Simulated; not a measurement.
# C: the cost of one run

Program: an electronic-structure code. Level of theory: DFT PBE+D3(BJ), scalar-relativistic, plane waves, PAW. These are calculated values, not measurements.

The COD entry's cell or inner coordinates are ideal or old and differ from later refinements, so a difference from it is no clean test against experiment.

## (1) The structure to begin with

It takes space group P-3m1 (No. 164, trigonal). The conventional cell has a = 2.470 Å, b = 2.470 Å, c = 17.034 Å, α = 90.00°, β = 90.00°, γ = 120.00°. Around C (site symmetry 3m) lie 3 C at 1.43 Å.

Coordinates:

```cif
data_structure
_symmetry_space_group_name_H-M 'P-3m1'
_symmetry_Int_Tables_number 164
_cell_length_a 2.4700
_cell_length_b 2.4700
_cell_length_c 17.0339
_cell_angle_alpha 90.000
_cell_angle_beta 90.000
_cell_angle_gamma 120.000
_cell_volume 90.00
loop_
_atom_site_label
_atom_site_type_symbol
_atom_site_symmetry_multiplicity
_atom_site_Wyckoff_symbol
_atom_site_fract_x
_atom_site_fract_y
_atom_site_fract_z
_atom_site_occupancy
C1 C 2 d 0.66667 0.33333 0.49900 1
```

Free-standing sheet.

## (2) Relaxing the sheet and its cell in the plane

input.yaml reads:

```yaml
crystal:
  lattice:
    - [2.46999881, 0.0, 0.0]
    - [-1.23499941, 2.13908172, 0.0]
    - [0.0, 0.0, 17.0339499929]
  atoms:
    - { symbol: C, position: [0.0, 0.0, 0.4990034609] }
    - { symbol: C, position: [0.66666667, 0.33333333, 0.5009965391] }
basis:
  ecutwfc: 600.0
  fft_grid_basis: typed
kpoints:
  mp_grid: { grid: [15, 15, 1] }
hamiltonian:
  xc: pbe
  dispersion: d3bj
  pseudopotentials: { kind: paw }
scf:
  occupations: { method: gaussian, width: 0.05 }
output:
  forces: true
  eigenvalues: true
  stress: true
efield:
  axis: 3
  dipole_correction: true
  ramp_width: 0.04
relax:
  adjacent_minimum: "off"
  f_tol: 0.02
  max_steps: 60
  cell: { fix: [c, alpha, beta], stress_tol: 0.05 }
```

Started as:

```bash
> dft run input.yaml --threads 4 --pin off --max-ram 8847MiB --backend cpu --events-out ev --progress --plain --runs-dir out
```

**Question.** How long does this run take on 4 threads of Arm Neoverse N1, shared host, and how much memory does it need?

About 15 s, with a peak of 0.42 GiB.
